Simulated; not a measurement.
# Al6Fe: one candidate of a structure search, part 2 of 3

Aim: relax a trial structure of Al6Fe and see where it ends.

DFT PBE, scalar-relativistic, plane waves, PAW. Earlier steps stand in the parts before.

### Step 3. A loose first relaxation

input.yaml reads:

```yaml
crystal:
  lattice:
    - [0.0, 3.80302104, 3.80302104]
    - [3.80302104, 0.0, 3.80302104]
    - [3.80302104, 3.80302104, 0.0]
  atoms:
    - { symbol: Al, position: [0.5, 0.5, 0.0] }
    - { symbol: Al, position: [0.5, 0.0, 0.5] }
    - { symbol: Al, position: [0.0, 0.0, 0.5] }
    - { symbol: Al, position: [0.0, 0.5, 0.0] }
    - { symbol: Al, position: [0.0, 0.5, 0.5] }
    - { symbol: Al, position: [0.5, 0.0, 0.0] }
    - { symbol: Fe, position: [0.0, 0.0, 0.0], spin: 4.0 }
basis:
  ecutwfc: 420
kpoints:
  mp_grid: { grid: [4, 4, 4] }
hamiltonian:
  xc: pbe
scf:
  occupations: { method: gaussian, width: 0.1 }
  lower_state_search: "off"
output:
  forces: true
  stress: true
  eigenvalues: true
  populations: true
magnetization:
  spin_polarized: true
relax:
  adjacent_minimum: "off"
  f_tol: 0.04
  max_steps: 70
  cell: { stress_tol: 0.4 }
```

Launch:

```bash
$ dft run input.yaml --threads 1 --pin off --max-ram 2048MiB --backend cpu --events-out ev --progress --plain --runs-dir out
```

The program printed:

```text
Warning: RAYON_NUM_THREADS=1 ignored (pool sized by the plan → 1); use --threads N
Engine: dft, aarch64-unknown-linux-gnu
Pseudopotentials: kind: paw
Pseudopotential: Al, paw, valence charge 3, recommended cutoff 420 eV (normal), Al.paw
Pseudopotential: Fe, paw, valence charge 16, recommended cutoff 420 eV (normal), Fe.paw
Functional definition: PBE
  parameter kappa = 0.804
  parameter beta = 0.06672455060314922
  exchange = pbe_x(kappa = kappa, mu = beta*pi^2/3)
  correlation = pbe_c(beta = beta)
Crystal: 7 atoms, lattice volume = 110.006 Å³
Basis set: ecut = 420 eV, 2109 PW (Γ), exchange–correlation on 72×72×72 points (8 copies of the dense FFT grid, shifted against one another)
Bands: 26, of which v1, the nominal top of the filled ones, is band 17 counted from 1 (16 counted from 0)
Symmetry: 48 space group operations
Space group: Fm-3m (ITA 225), of the structure as read, at distance tolerance 4.8e-5 Å
Magnetic group: BNS 225.116 (UNI 1618), of the structure as read, at distance tolerance 4.8e-5 Å
k-points: 8 of 64
Non-local potential: Al, projectors of the file, l = 0: 2, l = 1: 2, l = 2: 1
Non-local potential: Fe, projectors of the file, l = 0: 3, l = 1: 2, l = 2: 3, l = 3: 1
PAW form: soft (Blöchl's): semilocal exchange-correlation on the pseudo side does not see the compensation charge
PAW one-centre angular grid: Al, 110 points (default); XC on 64 Gauss nodes
PAW one-centre angular grid: Fe, 590 points (default); XC on 64 Gauss nodes
Initial density: superposition of atomic densities (chi_scale 0.1, normalization cell)
Starting moments: Σ|m| = 4 μB on 1 of 7 sites
Initial wavefunctions: pseudopotential atomic-orbital guess
Functional: x = pbe(κ = 0.804, μ = 0.2195149727645171), c = pbe(β = 0.06672455060314922)
SCF iter   1: F=—  HF=-7705.758834 eV  |F-HF|=—  |Δ(HF+E_count)|=         —  Δρ=9.42e-2 (↑3.29e-2 ↓9.42e-2)  dr2=8.88e0  dr2_m=3.86e0  M=2.346 μB ∫|m|=2.609 μB  β_m=0.30  ethr=3.10e-3  ⟨swp⟩=8.2  Hψ=2216  notcnv=0  defer=1
preconditioner: auto → Kerker (q_TF=auto, 2.243 Å⁻¹)  [metal: Δε(μ)=0.049 eV  Ē_g=6.944 eV  σ=0.100 eV  W_gap=0.26  n_scr=14 (ndim 8)  ℏωp=18.1 eV  f_vac=0.000  D(μ)=3.28/eV (n_scr^D=14)]
spin=Collinear: Kerker preconditioning applied to the charge; magnetization (m = ρ↑ − ρ↓) channel mixes plain (no charge-response kernel on spin).
SCF iter   2: F=—  HF=-7705.657263 eV  |F-HF|=—  |Δ(HF+E_count)|=   1.02e-1  Δρ=7.57e-2 (↑7.57e-2 ↓1.79e-2)  dr2=7.41e0  dr2_m=1.03e0  M=3.171 μB ∫|m|=3.617 μB  β_m=0.30  ethr=3.10e-3  ⟨swp⟩=3.1  Hψ=960  notcnv=0  defer=39
SCF iter   3: F=—  HF=-7705.073628 eV  |F-HF|=—  |Δ(HF+E_count)|=   5.84e-1  Δρ=4.88e-2 (↑4.41e-2 ↓4.88e-2)  dr2=1.01e0  dr2_m=2.07e0  M=2.653 μB ∫|m|=3.127 μB  β_m=0.30  ethr=3.10e-3  ⟨swp⟩=2.6  Hψ=839  notcnv=0  defer=39
Mixer restart at iter 3: flushing history
spin-set hold released at iteration 3 (the charge has settled, or the pull on large starting moments outlasts its swing): the magnetisation degrees of freedom join the quasi-Newton model from the next iteration; the mixer history was flushed
SCF iter   4: F=—  HF=-7705.138959 eV  |F-HF|=—  |Δ(HF+E_count)|=   6.53e-2  Δρ=3.79e-2 (↑3.79e-2 ↓3.20e-2)  dr2=5.24e-1  dr2_m=1.16e0  M=2.627 μB ∫|m|=3.106 μB  β_m=0.65  ethr=2.97e-3  ⟨swp⟩=2.0  Hψ=470  notcnv=0  defer=39
SCF iter   5: F=—  HF=-7706.248845 eV  |F-HF|=—  |Δ(HF+E_count)|=    1.11e0  Δρ=1.01e-1 (↑2.27e-2 ↓1.01e-1)  dr2=1.83e1  dr2_m=1.60e0  M=1.556 μB ∫|m|=1.918 μB  β_m=0.26  ethr=1.54e-3  ⟨swp⟩=2.9  Hψ=875  notcnv=0  defer=46  recentre
SCF iter   6: F=—  HF=-7705.226456 eV  |F-HF|=—  |Δ(HF+E_count)|=    1.02e0  Δρ=1.85e-2 (↑1.85e-2 ↓5.26e-3)  dr2=2.17e-1  dr2_m=1.23e-1  M=2.395 μB ∫|m|=2.855 μB  β_m=0.69  ethr=1.54e-3  ⟨swp⟩=2.8  Hψ=886  notcnv=0  defer=46
SCF iter   7: F=—  HF=-7705.218043 eV  |F-HF|=—  |Δ(HF+E_count)|=   8.41e-3  Δρ=4.32e-3 (↑1.63e-3 ↓4.32e-3)  dr2=1.71e-2  dr2_m=7.54e-3  M=2.375 μB ∫|m|=2.678 μB  β_m=0.84  ethr=6.37e-4  ⟨swp⟩=2.8  Hψ=787  notcnv=0  defer=39
SCF iter   8: F=—  HF=-7705.220759 eV  |F-HF|=—  |Δ(HF+E_count)|=   2.72e-3  Δρ=8.60e-4 (↑4.86e-4 ↓8.60e-4)  dr2=1.37e-3  dr2_m=3.65e-4  M=2.375 μB ∫|m|=2.672 μB  β_m=0.91  ethr=5.04e-5  ⟨swp⟩=1.5  Hψ=400  notcnv=0  defer=39
SCF iter   9: F=—  HF=-7705.220999 eV  |F-HF|=—  |Δ(HF+E_count)|=   2.40e-4  Δρ=1.20e-3 (↑3.75e-4 ↓1.20e-3)  dr2=3.05e-3  dr2_m=1.90e-4  M=2.375 μB ∫|m|=2.663 μB  β_m=0.91  ethr=4.04e-6  ⟨swp⟩=2.4  Hψ=604  notcnv=0  defer=39
SCF iter  10: F=—  HF=-7705.220846 eV  |F-HF|=—  |Δ(HF+E_count)|=   1.53e-4  Δρ=2.52e-4 (↑2.52e-4 ↓7.77e-5)  dr2=5.44e-5  dr2_m=2.32e-5  M=2.375 μB ∫|m|=2.666 μB  β_m=0.96  ethr=4.04e-6  ⟨swp⟩=1.8  Hψ=430  notcnv=0  defer=39
SCF iter  11: F=—  HF=-7705.220845 eV  |F-HF|=—  |Δ(HF+E_count)|=   7.37e-7  Δρ=4.70e-5 (↑4.70e-5 ↓4.43e-5)  dr2=7.73e-6  dr2_m=1.06e-7  M=2.375 μB ∫|m|=2.664 μB  β_m=0.92  ethr=1.60e-7  ⟨swp⟩=1.7  Hψ=457  notcnv=0  defer=39
SCF iter  12: F=—  HF=-7705.220845 eV  |F-HF|=—  |Δ(HF+E_count)|=   6.14e-7  Δρ=2.03e-5 (↑7.16e-6 ↓2.03e-5)  dr2=3.92e-7  dr2_m=1.67e-7  M=2.375 μB ∫|m|=2.664 μB  β_m=0.96  ethr=2.27e-8  ⟨swp⟩=2.2  Hψ=508  notcnv=0  defer=39
SCF iter  13: F=-7705.220845 eV  HF=-7705.220845 eV  |F-HF|=4.17e-9  |Δ(HF+E_count)|=   6.45e-8  Δρ=2.07e-6 (↑1.33e-6 ↓2.07e-6)  dr2=2.23e-9  dr2_m=2.29e-9  M=2.375 μB ∫|m|=2.664 μB  ethr=2.94e-10  ⟨swp⟩=10.6  Hψ=1632  notcnv=0
SCF 1 converged in 13 iterations: F = -7705.220845 eV  dr2 = 2.23e-9
relax step   1: F+E_penalty+E_count = -7705.22084488 eV  Δ(F+E_penalty+E_count) = +0.000e0 eV  max|allowed force component| = 3.290e-30 eV/Å  Δτ_max = 0.0000 Å  P = +5.020 GPa  Ω = 110.006 Å³  (13 SCF iters, dr2 threshold 1.00e-7 eV, accepted)
Crystal: 7 atoms, lattice volume = 115.159 Å³
Basis set: ecut = 420 eV, 2229 PW (Γ), exchange–correlation on 72×72×72 points (8 copies of the dense FFT grid, shifted against one another)
Initial density: handed on by an earlier stage of this run
Starting moments: Σ|m| = 4 μB on 1 of 7 sites; this step starts from the density that it was given
Initial wavefunctions: those handed on with the density
iter 1 solved again at ethr=3.63e-5 eV; its pass at ethr=3.10e-3 eV (dr2=1.23e-2 eV) is discarded
SCF iter   1: F=—  HF=-7705.305056 eV  |F-HF|=—  |Δ(HF+E_count)|=         —  Δρ=4.41e-3 (↑4.41e-3 ↓4.21e-3)  dr2=1.25e-2  dr2_m=1.85e-2  M=2.376 μB ∫|m|=2.705 μB  β_m=0.30  ethr=3.63e-5  ⟨swp⟩=1.1  Hψ=2427  notcnv=0
preconditioner: auto → Kerker (q_TF=auto, 2.226 Å⁻¹)  [metal: Δε(μ)=0.009 eV  Ē_g=6.355 eV  σ=0.100 eV  W_gap=0.05  n_scr=14 (ndim 8)  ℏωp=17.6 eV  f_vac=0.000  D(μ)=4.40/eV (n_scr^D=26)]
spin=Collinear: Kerker preconditioning applied to the charge; magnetization (m = ρ↑ − ρ↓) channel mixes plain (no charge-response kernel on spin).
SCF iter   2: F=—  HF=-7705.305146 eV  |F-HF|=—  |Δ(HF+E_count)|=   9.02e-5  Δρ=3.39e-3 (↑3.39e-3 ↓3.39e-3)  dr2=8.66e-3  dr2_m=1.14e-2  M=2.376 μB ∫|m|=2.710 μB  β_m=0.57  ethr=3.63e-5  ⟨swp⟩=1.0  Hψ=416  notcnv=0
SCF iter   3: F=—  HF=-7705.305810 eV  |F-HF|=—  |Δ(HF+E_count)|=   6.65e-4  Δρ=1.67e-3 (↑1.67e-3 ↓1.62e-3)  dr2=1.21e-2  dr2_m=1.43e-5  M=2.376 μB ∫|m|=2.719 μB  β_m=0.45  ethr=2.55e-5  ⟨swp⟩=2.4  Hψ=607  notcnv=0
SCF iter   4: F=—  HF=-7705.305003 eV  |F-HF|=—  |Δ(HF+E_count)|=   8.07e-4  Δρ=6.06e-4 (↑2.86e-4 ↓6.06e-4)  dr2=7.85e-4  dr2_m=9.64e-5  M=2.377 μB ∫|m|=2.730 μB  β_m=0.58  ethr=2.55e-5  ⟨swp⟩=1.7  Hψ=450  notcnv=0
SCF iter   5: F=—  HF=-7705.305020 eV  |F-HF|=—  |Δ(HF+E_count)|=   1.71e-5  Δρ=1.76e-4 (↑1.14e-4 ↓1.76e-4)  dr2=4.79e-5  dr2_m=1.60e-5  M=2.377 μB ∫|m|=2.732 μB  β_m=0.79  ethr=2.31e-6  ⟨swp⟩=1.1  Hψ=419  notcnv=0
SCF iter   6: F=—  HF=-7705.305041 eV  |F-HF|=—  |Δ(HF+E_count)|=   2.08e-5  Δρ=6.72e-5 (↑5.89e-5 ↓6.72e-5)  dr2=1.99e-5  dr2_m=4.04e-7  M=2.377 μB ∫|m|=2.734 μB  β_m=0.89  ethr=1.41e-7  ⟨swp⟩=2.6  Hψ=659  notcnv=0
SCF iter   7: F=—  HF=-7705.305044 eV  |F-HF|=—  |Δ(HF+E_count)|=   2.53e-6  Δρ=5.43e-5 (↑3.19e-5 ↓5.43e-5)  dr2=9.04e-6  dr2_m=1.69e-7  M=2.377 μB ∫|m|=2.735 μB  β_m=0.93  ethr=5.86e-8  ⟨swp⟩=1.8  Hψ=477  notcnv=0
SCF iter   8: F=—  HF=-7705.305043 eV  |F-HF|=—  |Δ(HF+E_count)|=   2.66e-7  Δρ=2.23e-5 (↑1.37e-5 ↓2.23e-5)  dr2=1.59e-6  dr2_m=2.51e-8  M=2.377 μB ∫|m|=2.735 μB  β_m=0.55  ethr=2.66e-8  ⟨swp⟩=1.0  Hψ=416  notcnv=0
SCF iter   9: F=-7705.305043 eV  HF=-7705.305043 eV  |F-HF|=3.31e-8  |Δ(HF+E_count)|=   8.21e-8  Δρ=2.61e-6 (↑2.25e-6 ↓2.61e-6)  dr2=3.68e-8  dr2_m=3.76e-10  M=2.377 μB ∫|m|=2.735 μB  ethr=2.06e-9  ⟨swp⟩=4.6  Hψ=1416  notcnv=0
SCF 2 converged in 9 iterations: F = -7705.305043 eV  dr2 = 3.68e-8
relax step   2: F+E_penalty+E_count = -7705.30504326 eV  Δ(F+E_penalty+E_count) = -8.420e-2 eV  max|allowed force component| = 7.400e-30 eV/Å  Δτ_max = 0.0000 Å  P = +0.518 GPa  Ω = 115.159 Å³  energy of the carried Pulay correction = -2.090e-3 eV  (9 SCF iters, dr2 threshold 7.00e-7 eV, accepted)
Crystal: 7 atoms, lattice volume = 115.783 Å³
iter 1 solved again at ethr=4.86e-7 eV; its pass at ethr=3.10e-3 eV (dr2=1.65e-4 eV) is discarded
SCF iter   1: F=—  HF=-7705.305880 eV  |F-HF|=—  |Δ(HF+E_count)|=         —  Δρ=5.14e-4 (↑5.14e-4 ↓4.95e-4)  dr2=1.67e-4  dr2_m=2.56e-4  M=2.378 μB ∫|m|=2.741 μB  β_m=0.30  ethr=4.86e-7  ⟨swp⟩=2.0  Hψ=2315  notcnv=0
preconditioner: auto → Kerker (q_TF=auto, 2.224 Å⁻¹)  [metal: Δε(μ)=0.010 eV  Ē_g=6.355 eV  σ=0.100 eV  W_gap=0.06  n_scr=14 (ndim 8)  ℏωp=17.6 eV  f_vac=0.000  D(μ)=4.33/eV (n_scr^D=26)]
spin=Collinear: Kerker preconditioning applied to the charge; magnetization (m = ρ↑ − ρ↓) channel mixes plain (no charge-response kernel on spin).
SCF iter   2: F=—  HF=-7705.305881 eV  |F-HF|=—  |Δ(HF+E_count)|=   8.44e-7  Δρ=4.03e-4 (↑4.03e-4 ↓3.85e-4)  dr2=1.11e-4  dr2_m=1.55e-4  M=2.378 μB ∫|m|=2.742 μB  β_m=0.58  ethr=4.86e-7  ⟨swp⟩=1.0  Hψ=416  notcnv=0
SCF iter   3: F=—  HF=-7705.305879 eV  |F-HF|=—  |Δ(HF+E_count)|=   1.81e-6  Δρ=9.57e-5 (↑2.71e-5 ↓9.57e-5)  dr2=1.28e-5  dr2_m=3.56e-6  M=2.378 μB ∫|m|=2.744 μB  β_m=0.76  ethr=3.25e-7  ⟨swp⟩=2.2  Hψ=594  notcnv=0
SCF iter   4: F=—  HF=-7705.305889 eV  |F-HF|=—  |Δ(HF+E_count)|=   9.95e-6  Δρ=2.25e-4 (↑1.34e-4 ↓2.25e-4)  dr2=1.60e-4  dr2_m=2.64e-6  M=2.378 μB ∫|m|=2.743 μB  β_m=0.76  ethr=3.77e-8  ⟨swp⟩=2.4  Hψ=690  notcnv=0
SCF iter   5: F=-7705.305879 eV  HF=-7705.305879 eV  |F-HF|=8.45e-8  |Δ(HF+E_count)|=   9.94e-6  Δρ=1.16e-5 (↑1.14e-5 ↓1.16e-5)  dr2=3.98e-7  dr2_m=8.29e-8  M=2.378 μB ∫|m|=2.744 μB  ethr=1.97e-9  ⟨swp⟩=4.4  Hψ=1904  notcnv=0
SCF 3 converged in 5 iterations: F = -7705.305879 eV  dr2 = 3.98e-7
relax step   3: F+E_penalty+E_count = -7705.30587905 eV  Δ(F+E_penalty+E_count) = -8.358e-4 eV  max|allowed force component| = 3.850e-31 eV/Å  Δτ_max = 0.0000 Å  P = +0.040 GPa  Ω = 115.783 Å³  energy of the carried Pulay correction = -2.337e-3 eV  (5 SCF iters, dr2 threshold 6.71e-7 eV, accepted)
Basis set: ecut = 420 eV, 2229 PW (Γ), exchange–correlation on 80×80×80 points (8 copies of the dense FFT grid, shifted against one another)
Initial wavefunctions: pseudopotential atomic-orbital guess (no wavefunctions were taken with the density)
iter 1 solved again at ethr=9.31e-7 eV; its pass at ethr=3.10e-3 eV (dr2=3.17e-4 eV) is discarded
SCF iter   1: F=—  HF=-7705.307510 eV  |F-HF|=—  |Δ(HF+E_count)|=         —  Δρ=3.15e-4 (↑3.15e-4 ↓2.23e-4)  dr2=7.98e-6  dr2_m=2.74e-6  M=2.378 μB ∫|m|=2.745 μB  β_m=0.30  ethr=9.31e-7  ⟨swp⟩=2.9  Hψ=3105  notcnv=0
preconditioner: auto → Kerker (q_TF=auto, 2.224 Å⁻¹)  [metal: Δε(μ)=0.009 eV  Ē_g=6.358 eV  σ=0.100 eV  W_gap=0.05  n_scr=14 (ndim 8)  ℏωp=17.6 eV  f_vac=0.000  D(μ)=4.32/eV (n_scr^D=26)]
spin=Collinear: Kerker preconditioning applied to the charge; magnetization (m = ρ↑ − ρ↓) channel mixes plain (no charge-response kernel on spin).
SCF iter   2: F=—  HF=-7705.308264 eV  |F-HF|=—  |Δ(HF+E_count)|=   7.54e-4  Δρ=2.21e-4 (↑2.21e-4 ↓1.57e-4)  dr2=3.92e-6  dr2_m=1.33e-6  M=2.378 μB ∫|m|=2.745 μB  β_m=0.64  ethr=2.35e-8  ⟨swp⟩=2.0  Hψ=527  notcnv=0
SCF iter   3: F=—  HF=-7705.308989 eV  |F-HF|=—  |Δ(HF+E_count)|=   7.25e-4  Δρ=3.53e-5 (↑1.75e-5 ↓3.53e-5)  dr2=3.22e-6  dr2_m=1.08e-7  M=2.378 μB ∫|m|=2.745 μB  β_m=0.48  ethr=1.15e-8  ⟨swp⟩=2.1  Hψ=583  notcnv=0
SCF iter   4: F=—  HF=-7705.308990 eV  |F-HF|=—  |Δ(HF+E_count)|=   7.75e-7  Δρ=1.13e-5 (↑9.82e-6 ↓1.13e-5)  dr2=5.62e-7  dr2_m=2.43e-9  M=2.378 μB ∫|m|=2.745 μB  β_m=0.49  ethr=9.48e-9  ⟨swp⟩=1.5  Hψ=442  notcnv=0
SCF iter   5: F=—  HF=-7705.308990 eV  |F-HF|=—  |Δ(HF+E_count)|=   1.11e-9  Δρ=3.16e-6 (↑3.16e-6 ↓2.57e-6)  dr2=4.94e-8  dr2_m=2.66e-9  M=2.378 μB ∫|m|=2.745 μB  β_m=0.74  ethr=1.65e-9  ⟨swp⟩=1.0  Hψ=416  notcnv=0
SCF iter   6: F=—  HF=-7705.308986 eV  |F-HF|=—  |Δ(HF+E_count)|=   4.03e-6  Δρ=4.91e-6 (↑2.82e-6 ↓4.91e-6)  dr2=7.47e-8  dr2_m=1.33e-9  M=2.378 μB ∫|m|=2.745 μB  β_m=0.74  ethr=1.45e-10  ⟨swp⟩=2.1  Hψ=597  notcnv=0
SCF iter   7: F=—  HF=-7705.308986 eV  |F-HF|=—  |Δ(HF+E_count)|=   3.19e-9  Δρ=1.16e-6 (↑9.14e-7 ↓1.16e-6)  dr2=5.47e-9  dr2_m=2.58e-11  M=2.378 μB ∫|m|=2.745 μB  β_m=0.87  ethr=1.45e-10  ⟨swp⟩=1.0  Hψ=416  notcnv=0
SCF iter   8: F=-7705.308986 eV  HF=-7705.308986 eV  |F-HF|=5.46e-11  |Δ(HF+E_count)|=  2.73e-11  Δρ=2.59e-7 (↑8.49e-8 ↓2.59e-7)  dr2=1.29e-10  dr2_m=2.01e-11  M=2.378 μB ∫|m|=2.745 μB  ethr=1.32e-11  ⟨swp⟩=3.8  Hψ=1114  notcnv=0
SCF 4 converged in 8 iterations: F = -7705.308986 eV  dr2 = 1.29e-10
relax step   4: F+E_penalty+E_count = -7705.30898616 eV  Δ(F+E_penalty+E_count) = -3.107e-3 eV  max|allowed force component| = 4.930e-31 eV/Å  Δτ_max = 0.0000 Å  P = +0.088 GPa  Ω = 115.783 Å³  stress off target by 8.76e-2 GPa  SCF on the basis re-selected at this cell (its energy is not comparable with the rows above)  (8 SCF iters)
basis re-selected at this cell: Δ(F+E_penalty+E_count) = -3.107e-3 eV, ΔP = +0.048 GPa vs the last step (what re-selecting the basis moved, of the pressure what is left beyond the Pulay correction that the steps carried, after the strain that the cell walked since its last selection, with what the two solves' SCF thresholds leave and, on support functions, any second-order correction that the steps lacked; it is no measure of the basis error at this ecutwfc). The dense FFT grid was sized anew with the basis: this SCF ran on 40×40×40 points, the steps before it on 36×36×36, so part of this shift can come from that change (see relax.cell in the input reference). This SCF's stress stands 8.76e-2 GPa from its target on what of the cell is left free (relax.cell.stress_tol is 4.00e-1 GPa) and its largest allowed force component is 4.93e-31 eV/Å (relax.f_tol is 4.00e-2 eV/Å): within both
SCF converged after 8 iterations
Magnetization: 2.3783 μB (18.1892 up, 15.8108 down)
Absolute magnetization: 2.7491 μB (∫|ρ↑−ρ↓|, with the PAW one-centre terms)
Spin contamination: 0.1456 ħ² per cell (⟨S²⟩ above its minimum at these occupations)
Per-site moments (μB) at R_I (Å): [(0.028502780389240184, 1.1283596968028096), (0.028502780389239948, 1.1283596968028096), (0.02850278038924012, 1.1283596968028096), (0.028502780389240152, 1.1283596968028096), (0.02850278038924002, 1.1283596968028096), (0.028502780389240107, 1.1283596968028096), (2.0641330049034803, 1.1283596968028096)]
Free energy (F): -7705.308986 eV
Harris-Foulkes:  -7705.308986 eV  (|F-HF|=5.46e-11)
Internal energy: -7705.287389 eV  (E = F + TS)
E sigma→0 (E₀):  -7705.298188 eV
Entropy (-TS):   -0.021597 eV (-3.085 meV/atom)
Fermi energy:    8.454897 eV
--- Per-component energies (eV) ---
  E_band       = -305.463499
  E_kinetic    = 488.582923
  E_local      = -3856.384096  (includes V_loc(G=0)·N_el)
  E_nonlocal   = 283.766809
  E_hartree    = 1713.812555
  E_xc         = -355.316734
  E_vxc        = -324.191040  (∫ρ·V_xc dr)
  E_paw        = -4173.021560  (= ΣΔE_a)
  E_vpaw       = -324.863397  (= ΣTr[D̂ρ^β])
  E_aug_tail   = 0.000822  (compensation charges beyond the density's cutoff)
  E_ewald      = -1806.728108
  E_smearing   = -0.021597  (= −TS)
  E_closure    = -0.000000  (closes the sum)
  Σ components = -7705.308986   (vs F -7705.308986, Δ=0.00e0)
--- Forces (eV/Å), atoms counted from 1 ---
  atom   1  Al    -0.00000000    -0.00000000     0.00000000
  atom   2  Al     0.00000000    -0.00000000    -0.00000000
  atom   3  Al     0.00000000    -0.00000000     0.00000000
  atom   4  Al     0.00000000     0.00000000    -0.00000000
  atom   5  Al     0.00000000    -0.00000000     0.00000000
  atom   6  Al     0.00000000     0.00000000    -0.00000000
  atom   7  Fe    -0.00000000    -0.00000000    -0.00000000
  max |Σ_I F_I| component: 9.04e-31 eV/Å
--- Stress (GPa, compression-positive) ---
        0.087591      -0.000000      -0.000000
       -0.000000       0.087591       0.000000
       -0.000000      -0.000000       0.087591
  P = ⅓ Tr σ = 0.0876 GPa (0.876 kbar)
--- Band table (eV; the first three rows and the last of 16) ---
  k-point 0 ↑: bands = ["-79.6158", "-45.6891", "-45.6891", "-45.6891", "-2.3876", "3.4059", "3.8008", "3.8008", "3.8008", "5.1072", "5.1072", "5.1072", "5.4250", "5.4250", "6.6467", "6.6467", "6.6467", "7.2858", "7.2858", "7.2858", "7.7242", "9.4447", "9.4447", "9.5890", "15.3754", "15.3754"]
  k-point 1 ↑: bands = ["-79.6158", "-45.6891", "-45.6891", "-45.6891", "-1.9375", "1.4370", "3.7042", "3.7042", "4.0301", "4.7340", "4.7340", "5.1991", "5.4041", "5.4041", "6.2773", "6.9114", "6.9114", "7.6831", "7.6831", "7.8482", "9.9996", "10.7729", "10.7729", "11.2829", "12.5627", "12.5627"]
  k-point 2 ↑: bands = ["-79.6158", "-45.6891", "-45.6891", "-45.6891", "-0.7534", "-0.4636", "3.7928", "3.8584", "3.8584", "4.0359", "4.0359", "4.8935", "5.5668", "5.5668", "6.5943", "7.0452", "7.0452", "8.8687", "8.8687", "9.7560", "9.8124", "10.2787", "10.2787", "13.6249", "13.6249", "13.7260"]
  k-point 7 ↓: bands = ["-77.3398", "-43.4637", "-43.4637", "-43.4636", "0.2166", "0.2166", "0.9621", "1.6417", "4.7469", "4.7469", "5.8927", "5.9373", "6.5901", "8.0951", "8.0951", "8.4473", "8.5690", "8.9570", "10.3363", "10.3363", "10.3646", "11.3559", "11.3559", "12.4873", "12.6141", "13.3515"]
--- Relaxed structure (3 steps of the walk, 3 accepted, 1 SCFs on fresh bases) ---
  F+E_penalty+E_count = -7705.30898616 eV   max|allowed force component| = 4.930e-31 eV/Å   (the final SCF, on the basis selected at the relaxed cell)
  cell:  # Å, volume = 115.7833 Å³
    - [-1.0827665569903126e-34, 3.8684644520090345, 3.8684644520090345]
    - [3.8684644520090345, 4.77691128083962e-35, 3.8684644520090345]
    - [3.8684644520090345, 3.8684644520090345, -1.36938123384069e-34]
  atoms:
    - { symbol: Al, position: [0.5, 0.5, 0.0] }
    - { symbol: Al, position: [0.5, 0.0, 0.5] }
    - { symbol: Al, position: [-5.014707502253594e-35, -5.014707502253594e-35, 0.5] }
    - { symbol: Al, position: [0.0, 0.5, 0.0] }
    - { symbol: Al, position: [0.0, 0.5, 0.5] }
    - { symbol: Al, position: [0.5, 0.0, 0.0] }
    - { symbol: Fe, position: [-3.997109076788002e-34, 4.563818357659902e-34, 2.0558283486949943e-34] }
--- Löwdin populations: 7 sites ---
  site symbol       q [e]    m [muB]
     0     Al      3.0224     0.0487
     1     Al      3.0224     0.0487
     2     Al      3.0224     0.0487
     3     Al      3.0224     0.0487
     4     Al      3.0224     0.0487
     5     Al      3.0224     0.0487
     6     Fe     15.5445     2.0857
  spilling = 0.009441 (of n_electrons = 34.000000)
```

Wall time 13 s (1 thread of Arm Neoverse V2, shared host); peak memory 0.38 GiB.

Step by step:

| step | energy from step 1 (eV/cell) | largest force component (eV/Å) | pressure (GPa) | volume (Å³) |
| --- | --- | --- | --- | --- |
| 1 | 0.0000 | 0.0000 | 5.02 | 110.01 |
| 2 | -0.0842 | 0.0000 | 0.52 | 115.16 |
| 3 | -0.0850 | 0.0000 | 0.04 | 115.78 |
| 4 | -0.0881 | 0.0000 | 0.09 | 115.78 |

Step 1 is the start. Step 4 repeats the geometry before it on a plane-wave basis chosen anew for that cell, so its energy need not be comparable with the rows above.

Lengths and angles in the start's conventional setting:

|  | before | after | change |
| --- | --- | --- | --- |
| a (Å) | 7.606 | 7.737 | +1.7 % |
| b (Å) | 7.606 | 7.737 | +1.7 % |
| c (Å) | 7.606 | 7.737 | +1.7 % |
| volume (Å³/atom) | 15.72 | 16.54 | +5.3 % |
| shortest distance (Å) | 2.689 | 2.735 | +1.7 % |
| space group (0.01 Å) | Fm-3m | Fm-3m | same |

The run keeps the 48 symmetry operations of the start, so it could not have lowered the symmetry.

Per atom:

```
atom  moment in the atom's sphere (μB)  Löwdin electrons
 Al1                              0.03              3.02
 Al2                              0.03              3.02
 Al3                              0.03              3.02
 Al4                              0.03              3.02
 Al5                              0.03              3.02
 Al6                              0.03              3.02
 Fe7                              2.06             15.54
```

The Löwdin counts miss 0.32 of the 34 electrons, which the atomic orbitals do not span, so they are no charges.

(Part 2 of 3 ends here.)
